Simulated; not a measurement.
# HfOs3F: from a guess to a relaxed structure

Where does this trial cell of HfOs3F go when cell and atoms are let free?

Computed with an electronic-structure code (DFT PBE, scalar-relativistic, plane waves, PAW, unless a step's input says otherwise).

## Step 1: Starting point

The structure is cubic, space group Pm-3m (No. 221). Conventional cell: a = 4.262 Å, b = 4.262 Å, c = 4.262 Å, α = 90.00°, β = 90.00°, γ = 90.00°. Hf (site symmetry m-3m) is surrounded by 6 Os at 2.13 Å. Around Os (site symmetry 4/mmm) lie 2 Hf at 2.13 Å and 8 Os at 3.01 Å and 4 F at 3.01 Å. F (site symmetry m-3m) has 12 Os at 3.01 Å as nearest neighbours.

Coordinates:

```
CELL_PARAMETERS angstrom
4.26157 0.00000 0.00000
0.00000 4.26157 0.00000
0.00000 0.00000 4.26157
ATOMIC_POSITIONS crystal
Hf 0.50000 0.50000 0.50000
Os 0.50000 0.00000 0.50000
Os 0.50000 0.50000 0.00000
Os 0.00000 0.50000 0.50000
F 0.00000 0.00000 0.00000
```

A structure generator made this guess: species swapped into a database cell of Ca3PN (Pm-3m, No. 221), with Os on the Ca sites, F on the P sites and Hf on the N sites. Lengths come from tabulated atomic sizes and are only a guess.

## Step 2: Probe: one point on a coarse mesh

The input, input.yaml:

```yaml
crystal:
  lattice:
    - [4.26157108, 0.0, 0.0]
    - [0.0, 4.26157108, 0.0]
    - [0.0, 0.0, 4.26157108]
  atoms:
    - { symbol: Hf, position: [0.5, 0.5, 0.5] }
    - { symbol: Os, position: [0.5, 0.0, 0.5], spin: 1.0 }
    - { symbol: Os, position: [0.5, 0.5, 0.0], spin: 1.0 }
    - { symbol: Os, position: [0.0, 0.5, 0.5], spin: 1.0 }
    - { symbol: F, position: [0.0, 0.0, 0.0] }
basis:
  ecutwfc: 420
kpoints:
  mp_grid: { grid: [4, 4, 4] }
hamiltonian:
  xc: pbe
scf:
  occupations: { method: gaussian, width: 0.1 }
  lower_state_search: "off"
output:
  forces: true
  stress: true
  eigenvalues: true
  populations: true
magnetization:
  spin_polarized: true
```

The run is started by

```
$ dft run input.yaml --threads 1 --pin off --max-ram 2560MiB --backend cpu --events-out ev --progress --plain --runs-dir out
```

Log (excerpt; [...] marks lines left out):

```text
[...]
SCF converged after 17 iterations
Magnetization: 2.6758 μB (41.8379 up, 39.1621 down)
Absolute magnetization: 2.8024 μB (∫|ρ↑−ρ↓|, with the PAW one-centre terms)
Spin contamination: 0.0228 ħ² per cell (⟨S²⟩ above its minimum at these occupations)
Per-site moments (μB) at R_I (Å): [(-0.033890568674296, 0.8789490352500001), (0.5618197917196041, 0.8789490352500001), (0.5618197917196032, 0.8789490352500001), (0.5618197917196045, 0.8789490352500001), (0.2335942401156847, 1.2430216462852977)]
Free energy (F): -50661.309382 eV
[...]
E sigma→0 (E₀):  -50661.297241 eV
Entropy (-TS):   -0.024282 eV (-4.856 meV/atom)
Fermi energy:    18.782649 eV
[...]
--- Forces (eV/Å), atoms counted from 1 ---
  atom   1  Hf    -0.00000000    -0.00000000    -0.00000000
  atom   2  Os     0.00000000    -0.00000000     0.00000000
  atom   3  Os    -0.00000000    -0.00000000     0.00000000
  atom   4  Os     0.00000000     0.00000000     0.00000000
  atom   5  F     -0.00000000    -0.00000000     0.00000000
[...]
--- Stress (GPa, compression-positive) ---
       75.573231       0.000000      -0.000000
        0.000000      75.573231       0.000000
        0.000000       0.000000      75.573231
  P = ⅓ Tr σ = 75.5732 GPa (755.732 kbar)
--- Band table (eV; the first three rows and the last of 20) ---
[...]
--- Löwdin populations: 5 sites ---
  site symbol       q [e]    m [muB]
     0     Hf     26.5746    -0.0794
     1     Os     15.5184     0.8452
     2     Os     15.5184     0.8452
     3     Os     15.5184     0.8452
     4      F      7.5746     0.2281
  spilling = 0.003650 (of n_electrons = 81.000000)
```

It took 8.4 s on 1 thread of Arm Neoverse V2, shared host; peak memory 0.38 GiB.

By site:

| atom | moment in the atom's sphere (μB) | Löwdin electrons |
| --- | --- | --- |
| Hf1 | -0.03 | 26.57 |
| Os2 | 0.56 | 15.52 |
| Os3 | 0.56 | 15.52 |
| Os4 | 0.56 | 15.52 |
| F5 | 0.23 | 7.57 |

The Löwdin counts miss 0.30 of the 81 electrons, which the atomic orbitals do not span, so they are no charges.

From the probe: pressure 75.6 GPa, largest force 0.00 eV/Å, gap on this mesh none (metal). A cheap, loose relaxation comes first.

## Step 3: Coarse relaxation

Changes to input.yaml since step 2:

```diff
@@ -27 +27,6 @@
   spin_polarized: true
+relax:
+  adjacent_minimum: "off"
+  f_tol: 0.04
+  max_steps: 70
+  cell: { stress_tol: 0.4 }
```

The run is started by

```
$ dft run input.yaml --threads 1 --pin off --max-ram 2560MiB --backend cpu --events-out ev --progress --plain --runs-dir out
```

Log:

```text
Warning: RAYON_NUM_THREADS=1 ignored (pool sized by the plan → 1); use --threads N
Engine: dft, aarch64-unknown-linux-gnu
Pseudopotentials: kind: paw
Pseudopotential: Hf, paw, valence charge 26, recommended cutoff 420 eV (normal), Hf.paw
Pseudopotential: Os, paw, valence charge 16, recommended cutoff 420 eV (normal), Os.paw
Pseudopotential: F, paw, valence charge 7, recommended cutoff 420 eV (normal), F.paw
Functional definition: PBE
  parameter kappa = 0.804
  parameter beta = 0.06672455060314922
  exchange = pbe_x(kappa = kappa, mu = beta*pi^2/3)
  correlation = pbe_c(beta = beta)
Crystal: 5 atoms, lattice volume = 77.394 Å³
Basis set: ecut = 420 eV, 1503 PW (Γ), exchange–correlation on 60×60×60 points (8 copies of the dense FFT grid, shifted against one another)
Bands: 51, of which v1, the nominal top of the filled ones, is band 41 counted from 1 (40 counted from 0)
Symmetry: 48 space group operations
Space group: Pm-3m (ITA 221), of the structure as read, at distance tolerance 4.3e-5 Å
Magnetic group: BNS 221.92 (UNI 1594), of the structure as read, at distance tolerance 4.3e-5 Å
k-points: 10 of 64
Non-local potential: Hf, projectors of the file, l = 0: 3, l = 1: 2, l = 2: 2, l = 3: 3
Non-local potential: Os, projectors of the file, l = 0: 3, l = 1: 2, l = 2: 2, l = 3: 1
Non-local potential: F, projectors of the file, l = 0: 2, l = 1: 2, l = 2: 1
PAW form: soft (Blöchl's): semilocal exchange-correlation on the pseudo side does not see the compensation charge
PAW one-centre angular grid: Hf, 590 points (default); XC on 64 Gauss nodes
PAW one-centre angular grid: Os, 590 points (default); XC on 64 Gauss nodes
PAW one-centre angular grid: F, 110 points (default); XC on 64 Gauss nodes
Starting moments: Σ|m| = 3 μB on 3 of 5 sites
Initial wavefunctions: pseudopotential atomic-orbital guess
Functional: x = pbe(κ = 0.804, μ = 0.2195149727645171), c = pbe(β = 0.06672455060314922)
SCF iter   1: F=—  HF=-50727.836585 eV  |F-HF|=—  |Δ(HF+E_count)|=         —  Δρ=2.81e-1 (↑2.76e-1 ↓2.81e-1)  dr2=4.24e2  dr2_m=5.99e-1  M=1.521 μB ∫|m|=1.525 μB  β_m=0.30  ethr=3.10e-3  ⟨swp⟩=6.8  Hψ=3951  notcnv=0
preconditioner: auto → Kerker (q_TF=auto, 2.749 Å⁻¹)  [metal: Δε(μ)=0.064 eV  Ē_g=13.865 eV  σ=0.100 eV  W_gap=0.34  n_scr=26 (ndim 8)  ℏωp=29.5 eV  f_vac=0.000  D(μ)=4.91/eV (n_scr^D=56)]
spin=Collinear: Kerker preconditioning applied to the charge; magnetization (m = ρ↑ − ρ↓) channel mixes plain (no charge-response kernel on spin).
SCF iter   2: F=—  HF=-50673.125057 eV  |F-HF|=—  |Δ(HF+E_count)|=    5.47e1  Δρ=1.10e-1 (↑1.10e-1 ↓1.01e-1)  dr2=5.35e1  dr2_m=6.60e-1  M=0.375 μB ∫|m|=0.554 μB  β_m=0.30  ethr=3.10e-3  ⟨swp⟩=3.8  Hψ=2633  notcnv=0  defer=62
SCF iter   3: F=—  HF=-50666.368858 eV  |F-HF|=—  |Δ(HF+E_count)|=    6.76e0  Δρ=6.43e-2 (↑5.30e-2 ↓6.43e-2)  dr2=3.15e1  dr2_m=1.69e-1  M=1.211 μB ∫|m|=1.312 μB  β_m=0.30  ethr=3.10e-3  ⟨swp⟩=3.1  Hψ=1953  notcnv=0  defer=62
SCF iter   4: F=—  HF=-50662.236037 eV  |F-HF|=—  |Δ(HF+E_count)|=    4.13e0  Δρ=5.78e-2 (↑5.78e-2 ↓5.30e-2)  dr2=5.72e0  dr2_m=8.75e-2  M=1.674 μB ∫|m|=1.724 μB  β_m=1.00  ethr=3.10e-3  ⟨swp⟩=3.6  Hψ=2101  notcnv=0  defer=58
SCF iter   5: F=—  HF=-50661.301572 eV  |F-HF|=—  |Δ(HF+E_count)|=   9.34e-1  Δρ=2.52e-2 (↑2.52e-2 ↓1.70e-2)  dr2=1.03e0  dr2_m=1.70e-1  M=2.503 μB ∫|m|=2.554 μB  β_m=1.00  ethr=3.10e-3  ⟨swp⟩=2.8  Hψ=1843  notcnv=0  defer=61
SCF iter   6: F=—  HF=-50661.423389 eV  |F-HF|=—  |Δ(HF+E_count)|=   1.22e-1  Δρ=2.96e-2 (↑1.65e-2 ↓2.96e-2)  dr2=1.74e0  dr2_m=5.79e-2  M=2.774 μB ∫|m|=2.841 μB  β_m=1.00  ethr=1.27e-3  ⟨swp⟩=2.3  Hψ=1978  notcnv=0  defer=67
SCF iter   7: F=—  HF=-50661.277793 eV  |F-HF|=—  |Δ(HF+E_count)|=   1.46e-1  Δρ=1.21e-2 (↑1.21e-2 ↓9.75e-3)  dr2=8.80e-2  dr2_m=4.71e-2  M=2.631 μB ∫|m|=2.736 μB  β_m=0.30  ethr=1.27e-3  ⟨swp⟩=2.5  Hψ=1869  notcnv=0  defer=67
Mixer restart at iter 7: flushing history
spin-set hold released at iteration 7 (site moments contracting): the magnetisation degrees of freedom join the quasi-Newton model from the next iteration; the mixer history was flushed
SCF iter   8: F=—  HF=-50661.287000 eV  |F-HF|=—  |Δ(HF+E_count)|=   9.21e-3  Δρ=8.46e-3 (↑8.00e-3 ↓8.46e-3)  dr2=4.64e-2  dr2_m=3.01e-2  M=2.628 μB ∫|m|=2.735 μB  β_m=0.65  ethr=1.09e-4  ⟨swp⟩=1.1  Hψ=1171  notcnv=0  defer=68
SCF iter   9: F=—  HF=-50661.317271 eV  |F-HF|=—  |Δ(HF+E_count)|=   3.03e-2  Δρ=8.02e-3 (↑4.21e-3 ↓8.02e-3)  dr2=9.86e-2  dr2_m=3.64e-3  M=2.717 μB ∫|m|=2.831 μB  β_m=0.49  ethr=5.73e-5  ⟨swp⟩=2.0  Hψ=1823  notcnv=0  defer=68
SCF iter  10: F=—  HF=-50661.308027 eV  |F-HF|=—  |Δ(HF+E_count)|=   9.24e-3  Δρ=1.01e-3 (↑9.29e-4 ↓1.01e-3)  dr2=1.37e-3  dr2_m=1.82e-4  M=2.669 μB ∫|m|=2.784 μB  β_m=0.75  ethr=5.73e-5  ⟨swp⟩=2.0  Hψ=1547  notcnv=0  defer=68
SCF iter  11: F=—  HF=-50661.309427 eV  |F-HF|=—  |Δ(HF+E_count)|=   1.40e-3  Δρ=3.78e-4 (↑2.38e-4 ↓3.78e-4)  dr2=2.31e-4  dr2_m=1.95e-5  M=2.675 μB ∫|m|=2.795 μB  β_m=0.74  ethr=1.69e-6  ⟨swp⟩=2.0  Hψ=1761  notcnv=0  defer=73
SCF iter  12: F=—  HF=-50661.309400 eV  |F-HF|=—  |Δ(HF+E_count)|=   2.70e-5  Δρ=1.55e-4 (↑1.13e-4 ↓1.55e-4)  dr2=7.80e-5  dr2_m=3.47e-6  M=2.677 μB ∫|m|=2.797 μB  β_m=0.67  ethr=2.85e-7  ⟨swp⟩=2.0  Hψ=1417  notcnv=0  defer=73
SCF iter  13: F=—  HF=-50661.309374 eV  |F-HF|=—  |Δ(HF+E_count)|=   2.65e-5  Δρ=1.02e-4 (↑1.02e-4 ↓8.74e-5)  dr2=3.90e-5  dr2_m=1.14e-6  M=2.677 μB ∫|m|=2.797 μB  β_m=0.84  ethr=9.63e-8  ⟨swp⟩=2.0  Hψ=1613  notcnv=0  defer=73
SCF iter  14: F=—  HF=-50661.309382 eV  |F-HF|=—  |Δ(HF+E_count)|=   8.15e-6  Δρ=4.25e-5 (↑4.25e-5 ↓2.99e-5)  dr2=7.22e-6  dr2_m=8.64e-8  M=2.676 μB ∫|m|=2.797 μB  β_m=0.87  ethr=4.82e-8  ⟨swp⟩=2.0  Hψ=1640  notcnv=0  defer=73
SCF iter  15: F=—  HF=-50661.309382 eV  |F-HF|=—  |Δ(HF+E_count)|=   2.62e-7  Δρ=7.36e-6 (↑7.36e-6 ↓6.86e-6)  dr2=1.59e-7  dr2_m=1.58e-8  M=2.676 μB ∫|m|=2.796 μB  β_m=0.93  ethr=8.92e-9  ⟨swp⟩=2.0  Hψ=1278  notcnv=0  defer=73
iter 16 did not close the SCF: its close was put off for a magnetic moment that had not settled (scf_convergence_deferred on its scf_iter line)
SCF iter  16: F=-50661.309382 eV  HF=-50661.309382 eV  |F-HF|=8.59e-10  |Δ(HF+E_count)|=   7.58e-9  Δρ=3.36e-6 (↑1.88e-6 ↓3.36e-6)  dr2=6.29e-9  dr2_m=3.04e-9  M=2.676 μB ∫|m|=2.796 μB  β_m=0.97  ethr=1.23e-10  ⟨swp⟩=11.1  Hψ=4242  notcnv=0
SCF iter  17: F=-50661.309382 eV  HF=-50661.309382 eV  |F-HF|=9.02e-10  |Δ(HF+E_count)|=   4.02e-9  Δρ=8.04e-7 (↑5.53e-7 ↓8.04e-7)  dr2=1.34e-9  dr2_m=9.46e-11  M=2.676 μB ∫|m|=2.796 μB  ethr=7.76e-12  ⟨swp⟩=1.0  Hψ=2797  notcnv=0
SCF 1 converged in 17 iterations: F = -50661.309382 eV  dr2 = 1.34e-9
relax step   1: F+E_penalty+E_count = -50661.30938192 eV  Δ(F+E_penalty+E_count) = +0.000e0 eV  max|allowed force component| = 1.958e-28 eV/Å  Δτ_max = 0.0000 Å  P = +75.573 GPa  Ω = 77.394 Å³  (17 SCF iters, dr2 threshold 1.00e-7 eV, accepted)
[... from here on, the SCF cycles and remarks between the steps are left out ...]
relax step   2: F+E_penalty+E_count = -50665.21561715 eV  Δ(F+E_penalty+E_count) = -3.906e0 eV  max|allowed force component| = 1.383e-29 eV/Å  Δτ_max = 0.0000 Å  P = +34.896 GPa  Ω = 89.274 Å³  energy of the carried Pulay correction = -3.023e-2 eV  (12 SCF iters, dr2 threshold 5.00e-7 eV, accepted)
relax step   3: F+E_penalty+E_count = -50667.05958000 eV  Δ(F+E_penalty+E_count) = -1.844e0 eV  max|allowed force component| = 1.998e-29 eV/Å  Δτ_max = 0.0000 Å  P = +10.883 GPa  Ω = 102.409 Å³  energy of the carried Pulay correction = -5.905e-2 eV  (12 SCF iters, dr2 threshold 5.00e-7 eV, accepted)
relax step   4: F+E_penalty+E_count = -50667.31282973 eV  Δ(F+E_penalty+E_count) = -2.532e-1 eV  max|allowed force component| = 2.148e-29 eV/Å  Δτ_max = 0.0000 Å  P = +1.324 GPa  Ω = 109.709 Å³  energy of the carried Pulay correction = -7.335e-2 eV  (11 SCF iters, dr2 threshold 5.00e-7 eV, accepted)
relax step   5: F+E_penalty+E_count = -50667.31554259 eV  Δ(F+E_penalty+E_count) = -2.713e-3 eV  max|allowed force component| = 4.307e-29 eV/Å  Δτ_max = 0.0000 Å  P = +0.076 GPa  Ω = 110.803 Å³  energy of the carried Pulay correction = -7.540e-2 eV  (9 SCF iters, dr2 threshold 5.00e-7 eV, accepted)
relax step   6: F+E_penalty+E_count = -50667.66910576 eV  Δ(F+E_penalty+E_count) = -3.536e-1 eV  max|allowed force component| = 1.646e-29 eV/Å  Δτ_max = 0.0000 Å  P = +4.298 GPa  Ω = 110.803 Å³  stress off target by 4.30e0 GPa  SCF on the basis re-selected at this cell (its energy is not comparable with the rows above)  (9 SCF iters)
relax step   7: F+E_penalty+E_count = -50667.73195729 eV  Δ(F+E_penalty+E_count) = -6.285e-2 eV  max|allowed force component| = 2.536e-29 eV/Å  Δτ_max = 0.0000 Å  P = +1.265 GPa  Ω = 114.764 Å³  energy of the carried Pulay correction = -4.823e-3 eV  (11 SCF iters, dr2 threshold 5.00e-7 eV, accepted)
relax step   8: F+E_penalty+E_count = -50667.73659056 eV  Δ(F+E_penalty+E_count) = -4.633e-3 eV  max|allowed force component| = 3.095e-29 eV/Å  Δτ_max = 0.0000 Å  P = +0.044 GPa  Ω = 116.613 Å³  energy of the carried Pulay correction = -7.607e-3 eV  (12 SCF iters, dr2 threshold 5.00e-7 eV, accepted)
relax step   9: F+E_penalty+E_count = -50667.74371077 eV  Δ(F+E_penalty+E_count) = -7.120e-3 eV  max|allowed force component| = 3.915e-29 eV/Å  Δτ_max = 0.0000 Å  P = +0.028 GPa  Ω = 116.613 Å³  stress off target by 2.83e-2 GPa  SCF on the basis re-selected at this cell (its energy is not comparable with the rows above)  (7 SCF iters)
basis re-selected at this cell: Δ(F+E_penalty+E_count) = -7.120e-3 eV, ΔP = -0.016 GPa vs the last step (what re-selecting the basis moved, of the pressure what is left beyond the Pulay correction that the steps carried, after the strain that the cell walked since its last selection, with what the two solves' SCF thresholds leave and, on support functions, any second-order correction that the steps lacked; it is no measure of the basis error at this ecutwfc). This SCF's stress stands 2.83e-2 GPa from its target on what of the cell is left free (relax.cell.stress_tol is 4.00e-1 GPa) and its largest allowed force component is 3.92e-29 eV/Å (relax.f_tol is 4.00e-2 eV/Å): within both
SCF converged after 7 iterations
Magnetization: 4.9163 μB (42.9582 up, 38.0418 down)
Absolute magnetization: 5.2861 μB (∫|ρ↑−ρ↓|, with the PAW one-centre terms)
Spin contamination: 0.0621 ħ² per cell (⟨S²⟩ above its minimum at these occupations)
Per-site moments (μB) at R_I (Å): [(-0.09487743446218605, 1.0076493291884003), (1.257964613209227, 1.0076493291884003), (1.257964613209228, 1.0076493291884003), (1.2579646132092268, 1.0076493291884003), (0.2709620703442192, 1.4250313474543872)]
Free energy (F): -50667.743711 eV
Harris-Foulkes:  -50667.743711 eV  (|F-HF|=6.77e-10)
Internal energy: -50667.707979 eV  (E = F + TS)
E sigma→0 (E₀):  -50667.725845 eV
Entropy (-TS):   -0.035732 eV (-7.146 meV/atom)
Fermi energy:    10.533933 eV
--- Per-component energies (eV) ---
  E_band       = -1009.273569
  E_kinetic    = 2326.903497
  E_local      = -13449.675316  (includes V_loc(G=0)·N_el)
  E_nonlocal   = -1172.490857
  E_hartree    = 5889.752770
  E_xc         = -1172.066408
  E_vxc        = -1208.970472  (∫ρ·V_xc dr)
  E_paw        = -34168.934085  (= ΣΔE_a)
  E_vpaw       = 715.450095  (= ΣTr[D̂ρ^β])
  E_aug_tail   = 0.001849  (compensation charges beyond the density's cutoff)
  E_ewald      = -8921.199428
  E_smearing   = -0.035732  (= −TS)
  E_closure    = 0.000000  (closes the sum)
  Σ components = -50667.743711   (vs F -50667.743711, Δ=0.00e0)
--- Forces (eV/Å), atoms counted from 1 ---
  atom   1  Hf    -0.00000000     0.00000000     0.00000000
  atom   2  Os     0.00000000     0.00000000     0.00000000
  atom   3  Os    -0.00000000    -0.00000000     0.00000000
  atom   4  Os     0.00000000    -0.00000000     0.00000000
  atom   5  F     -0.00000000    -0.00000000    -0.00000000
  max |Σ_I F_I| component: 4.28e-29 eV/Å
--- Stress (GPa, compression-positive) ---
        0.028324       0.000000      -0.000000
        0.000000       0.028324      -0.000000
       -0.000000      -0.000000       0.028324
  P = ⅓ Tr σ = 0.0283 GPa (0.283 kbar)
--- Band table (eV; the first three rows and the last of 20) ---
  k-point 0 ↑: bands = ["-75.1407", "-75.1375", "-75.1375", "-49.9560", "-34.7662", "-34.7662", "-34.7662", "-34.7197", "-34.7197", "-34.7197", "-34.7015", "-34.7015", "-34.7015", "-18.7679", "-18.7679", "-18.7679", "-9.6743", "0.1084", "0.1084", "0.1084", "0.1170", "0.1170", "0.1170", "0.1311", "4.6936", "6.4523", "6.4523", "6.4523", "6.5485", "6.5485", "8.0542", "8.5530", "8.5530", "8.7005", "8.7005", "8.7005", "9.5201", "9.5201", "9.5201", "10.6339", "10.6339", "10.6339", "10.8435", "12.5509", "12.5509", "13.7776", "13.7776", "13.7776", "17.5122", "17.5122", "17.5122"]
[... 3 lines left out ...]
--- Relaxed structure (7 steps of the walk, 7 accepted, 2 SCFs on fresh bases) ---
  F+E_penalty+E_count = -50667.74371077 eV   max|allowed force component| = 3.915e-29 eV/Å   (the final SCF, on the basis selected at the relaxed cell)
  cell:  # Å, volume = 116.6128 Å³
    - [4.8855725051558805, 5.76174041695848e-33, -1.7333369499485123e-33]
    - [1.6530898689323776e-33, 4.8855725051558805, 0.0]
    - [-1.7333369499485123e-33, 2.5679065925163143e-34, 4.8855725051558805]
  atoms:
    - { symbol: Hf, position: [0.5, 0.5, 0.5] }
    - { symbol: Os, position: [0.5, -2.1090046147578e-35, 0.5] }
    - { symbol: Os, position: [0.5, 0.5, 5.347833130255229e-35] }
    - { symbol: Os, position: [3.0128637352570283e-35, 0.5, 0.5] }
    - { symbol: F, position: [1.6570750544841863e-34, -3.615436482439811e-35, -3.690758075786313e-35] }
--- Löwdin populations: 5 sites ---
  site symbol       q [e]    m [muB]
     0     Hf     26.1718    -0.2727
     1     Os     15.6699     1.6481
     2     Os     15.6699     1.6481
     3     Os     15.6699     1.6481
     4      F      7.5491     0.2708
  spilling = 0.003326 (of n_electrons = 81.000000)
```

Wall time 63 s (1 thread of Arm Neoverse V2, shared host); peak memory 0.46 GiB.

Step by step:

| step | energy from step 1 (eV/cell) | largest force component (eV/Å) | pressure (GPa) | volume (Å³) |
| --- | --- | --- | --- | --- |
| 1 | 0.0000 | 0.0000 | 75.57 | 77.39 |
| 2 | -3.9062 | 0.0000 | 34.90 | 89.27 |
| 3 | -5.7502 | 0.0000 | 10.88 | 102.41 |
| 4 | -6.0034 | 0.0000 | 1.32 | 109.71 |
| 5 | -6.0062 | 0.0000 | 0.08 | 110.80 |
| 6 | -6.3597 | 0.0000 | 4.30 | 110.80 |
| 7 | -6.4226 | 0.0000 | 1.27 | 114.76 |
| 8 | -6.4272 | 0.0000 | 0.04 | 116.61 |
| 9 | -6.4343 | 0.0000 | 0.03 | 116.61 |

Step 1 is the start. Steps 6, 9 each repeat the geometry before them on a plane-wave basis chosen anew, so the energy can jump there without any move.

|  | before | after | change |
| --- | --- | --- | --- |
| a (Å) | 4.262 | 4.886 | +14.6 % |
| b (Å) | 4.262 | 4.886 | +14.6 % |
| c (Å) | 4.262 | 4.886 | +14.6 % |
| volume (Å³/atom) | 15.48 | 23.32 | +50.7 % |
| shortest distance (Å) | 2.131 | 2.443 | +14.6 % |
| space group (0.01 Å) | Pm-3m | Pm-3m | same |

Forces and stress were held to the start's 48 operations: a distortion of lower symmetry was not tested.

By site:

| atom | moment in the atom's sphere (μB) | Löwdin electrons |
| --- | --- | --- |
| Hf1 | -0.09 | 26.17 |
| Os2 | 1.26 | 15.67 |
| Os3 | 1.26 | 15.67 |
| Os4 | 1.26 | 15.67 |
| F5 | 0.27 | 7.55 |

The Löwdin counts miss 0.27 of the 81 electrons, which the atomic orbitals do not span, so they are no charges.

(Part 1 of 2 ends here.)
